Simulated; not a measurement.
# Ta: stress in a strained cell, part 2 of 2

Ta is deformed so: equal xx and yy strain of +1 %. What stress and forces result, by LAPW, PAW and all-electron datasets made for the crystal?

DFT PBEsol; a database cell (COD). «Crystal datasets» are all-electron PAW datasets made for this crystal. The steps go on from the part before.

## (5) Datasets made for this crystal

input.yaml reads:

```yaml
crystal:
  lattice:
    - [0.0, 2.1311, 2.11]
    - [2.1311, 0.0, 2.11]
    - [2.1311, 2.1311, 0.0]
  atoms:
    - { symbol: Ta, position: [0.0, 0.0, 0.0] }
kpoints:
  mp_grid: { grid: [17, 17, 17] }
scf:
  occupations: { method: fermi_dirac, width: 0.05 }
hamiltonian:
  xc: pbesol
  pseudopotentials: { kind: all_electron, datasets: crystal }
output:
  forces: true
  stress: true
  eigenvalues: true
  efg: { contact_densities: true }
```

The run is started by

```sh
dft run input.yaml --threads 1 --pin off --max-ram 3072MiB --backend cpu --events-out ev --progress --plain --runs-dir out
```

Standard output:

```text
hamiltonian.pseudopotentials.datasets: crystal makes datasets for this crystal and solves the spheres of its atoms anew in each pass: cutoff 240.0 eV, the density's 960.0 eV; for an error of 0.50 meV an atom under PBE, 0.5 meV for the cell; an energy difference from a run of another recipe may be off by several times the error for the cell, under r2SCAN by more, where some 0.1 meV an atom stays at smaller errors; Ta in spheres of 1.376 Å, 13 of its electrons in bands, 14 on its site; only band paths and densities of states list, in semicore columns, the levels of the semicore shells that are solved separately: 4f of Ta
Ta: output.efg is read without spin–orbit coupling, which moves field gradients at and beside such atoms by some per cent and up to a factor of two; PAW files take it under magnetization.noncollinear and magnetization.spin_orbit
Engine: dft
Pseudopotentials: kind: all_electron
Pseudopotential: Ta, paw, valence charge 27, recommended cutoff 240 eV (normal), Koelling and Harmon's equation, gaussian nucleus
Functional definition: PBEsol
  exchange = pbesol_x
  correlation = pbesol_c
Crystal: 1 atoms, lattice volume = 19.165 Å³
Basis set: ecut = 240 eV, 169 PW (Γ), exchange–correlation on 32×32×32 points (8 copies of the dense FFT grid, shifted against one another)
Bands: 11, of which v1, the nominal top of the filled ones, is band 7 counted from 1 (6 counted from 0)
Symmetry: 16 space group operations
Space group: I4/mmm (ITA 139), of the structure as read, at distance tolerance 2.7e-5 Å
k-points: 405 of 4913
Non-local potential: Ta, projectors of the file, l = 0: 2, l = 1: 2, l = 2: 2
PAW form: soft (Blöchl's): semilocal exchange-correlation on the pseudo side does not see the compensation charge
PAW one-centre angular grid: Ta, 590 points (default); XC on its mesh's 1823 points in the sphere
Initial density: superposition of atomic densities (neutral atoms: chi_scale 0, normalization atom)
Initial wavefunctions: pseudopotential atomic-orbital guess
Functional: x = pbesol(κ = 0.804, μ = 0.12345679012345678), c = pbesol(β = 0.046)
iter 1 solved again at ethr=1.36e-2 eV; its pass at ethr=1.00e-1 eV (dr2=1.76e0 eV) is discarded
SCF iter   1: F=—  HF=-424443.709035 eV  |F-HF|=—  |Δ(HF+E_count)|=         —  Δρ=8.69e-2  dr2=1.77e0  ethr=1.36e-2  ⟨swp⟩=2.0  Hψ=23636  notcnv=0
preconditioner: auto → none  [metal: Δε(μ)=0.005 eV  Ē_g=8.085 eV  σ=0.050 eV  W_gap=0.03  n_scr=0 (ndim 8)  ℏωp=19.0 eV  f_vac=0.000  D(μ)=1.08/eV (n_scr^D=14)]
iter 2 solved again at ethr=7.60e-4 eV; its pass at ethr=1.36e-2 eV (dr2=9.89e-2 eV) is discarded
SCF iter   2: F=—  HF=-424443.129086 eV  |F-HF|=—  |Δ(HF+E_count)|=   5.80e-1  Δρ=2.36e-2  dr2=9.86e-2  ethr=7.60e-4  ⟨swp⟩=2.0  Hψ=21536  notcnv=0  defer=1
SCF iter   3: F=—  HF=-424443.088872 eV  |F-HF|=—  |Δ(HF+E_count)|=   4.02e-2  Δρ=4.36e-3  dr2=1.89e-3  ethr=7.58e-4  ⟨swp⟩=2.9  Hψ=9777  notcnv=0
SCF iter   4: F=—  HF=-424443.087680 eV  |F-HF|=—  |Δ(HF+E_count)|=   1.19e-3  Δρ=1.09e-3  dr2=1.45e-4  ethr=1.46e-5  ⟨swp⟩=3.0  Hψ=8235  notcnv=0
SCF iter   5: F=—  HF=-424443.088315 eV  |F-HF|=—  |Δ(HF+E_count)|=   6.35e-4  Δρ=1.75e-4  dr2=1.60e-6  ethr=1.12e-6  ⟨swp⟩=3.0  Hψ=10958  notcnv=0
SCF iter   6: F=—  HF=-424443.088315 eV  |F-HF|=—  |Δ(HF+E_count)|=   1.60e-7  Δρ=5.07e-5  dr2=1.23e-7  ethr=1.23e-8  ⟨swp⟩=2.2  Hψ=7277  notcnv=0
SCF iter   7: F=-424443.088315 eV  HF=-424443.088315 eV  |F-HF|=5.82e-11  |Δ(HF+E_count)|=   1.27e-8  Δρ=1.82e-6  dr2=1.66e-10  ethr=9.49e-10  ⟨swp⟩=2.1  Hψ=7213  notcnv=0
SCF 1 converged in 7 iterations: F = -424443.088314 eV  dr2 = 1.66e-10
  Residual-converged pass: ⟨swp⟩=3.0  Hψ=9529  notcnv=0  max |occ|·‖R‖ = 3.6e-6 eV (tolerance 3.7e-6 eV)  dr2=1.64e-10  dr2_onsite=5.25e-10  max |Δocc| = 1.1e-9
SCF converged after 7 iterations
Free energy (F): -424443.088314 eV
Harris-Foulkes:  -424443.088314 eV  (|F-HF|=5.82e-11)
Internal energy: -424443.078419 eV  (E = F + TS)
E sigma→0 (E₀):  -424443.083367 eV
Entropy (-TS):   -0.009896 eV (-9.896 meV/atom)
Past the cutoff: the bands carry plane waves up to 1.75 times it, of which those up to 1.5 times it add -0.000405 eV an atom, each by itself; the spheres take 0.000268 eV an atom off the energy for waves past 1.75 times it
By the cutoff:   a pressure is off by up to 0.007 GPa (1.2 times the spheres' own share and the shells' term, over an atom's volume, and 0.004 GPa: a bound that held against runs at twice the plane waves)
Past the cutoffs: a stress includes 0.0017 GPa for waves and charges beyond them, in addition to the slope of what the spheres take
In the spheres:  the bands' charges fall short by 5.5e-7 e at most (sound up to 1e-3), those of shells solved beside the bands by 6.4e-8 e (sound up to 5e-4)
Fermi energy:    23.352473 eV
--- Per-component energies (eV) ---
  The terms above E_closure are by the made datasets' own strengths, without shells solved beside the bands.
--- Forces (eV/Å), atoms counted from 1 ---
  atom   1  Ta     0.00000000     0.00000000    -0.00000000
  max |Σ_I F_I| component: 3.38e-31 eV/Å
--- Stress (GPa, compression-positive) ---
       -9.079437      -0.000000      -0.000000
       -0.000000      -9.079437       0.000000
       -0.000000       0.000000     -10.234392
  P = ⅓ Tr σ = -9.4644 GPa (-94.644 kbar)
  It holds what live shells' own plane waves past their cutoff add
--- PAW observables at the nuclei: V_zz in 10²¹ V/m², potentials from the cell's mean, atoms counted from 1 ---
  atom   1  Ta V_zz =    +1.183442   η = 0.0000   by run symmetry: allowed
            electrostatic potential = -14496.948325 V   contact ρ = 8140279.091788 e/Å³
--- Band table (eV; the first three rows and the last of 405) ---
  k-point 0: bands = ["-44.2450", "-10.2672", "-10.2672", "-10.2667", "15.3134", "23.7483", "23.7483", "23.8733", "26.6075"]
  k-point 1: bands = ["-44.2423", "-10.3014", "-10.2718", "-10.2710", "15.4491", "23.6597", "23.8132", "23.9100", "26.5470"]
  k-point 2: bands = ["-44.2345", "-10.3991", "-10.2850", "-10.2829", "15.8419", "23.3687", "23.9773", "24.0681", "26.4190"]
  k-point 404: bands = ["-44.1355", "-11.1556", "-10.6378", "-10.6192", "19.1501", "20.1533", "25.9858", "28.7126", "29.5954"]
```

Wall time 26 s (1 thread of Intel Xeon Platinum 8488C (Sapphire Rapids), shared host); peak memory 0.9 GiB.

This run gives: pressure -9.46 GPa; no gap; Vzz Ta 1.18 (η = 0.00) (10²¹ V/m²).

## (6) Side by side

Stress (GPa, compression positive):

| method | xx | yy | zz | yz | xz | xy |
| --- | --- | --- | --- | --- | --- | --- |
| LAPW | -9.08 | -9.08 | -10.23 | 0.00 | 0.00 | 0.00 |
| PAW | -9.12 | -9.12 | -10.26 | 0.00 | 0.00 | 0.00 |
| crystal datasets | -9.08 | -9.08 | -10.23 | 0.00 | 0.00 | 0.00 |

```
          method  pressure (GPa)  Vzz Ta (10²¹ V/m²)  SCF cycles, all passes
            LAPW           -9.46                   –                       8
             PAW           -9.50                1.23                       6
crystal datasets           -9.46                1.18                       7
```

## (7) What came out

The summary covers parts 1 to 2.

```
                                 quantity                                              value
                                 pressure  LAPW -9.46, PAW -9.50, crystal datasets -9.46 GPa
largest shear or deviatoric stress (LAPW)                                           0.77 GPa
```

**Reading.** The largest part of the stress beyond the pressure is 0.77 GPa in size, in the zz component. No run of the undeformed cell stands beside it, so the pressure holds what the given cell had before the change. PAW: stress within 0.04 GPa of LAPW. Crystal datasets: stress within 0.01 GPa of LAPW. Spin-orbit coupling is left out, though the cell holds Ta; in elements this heavy it can shift bands and gaps by tenths of an eV.
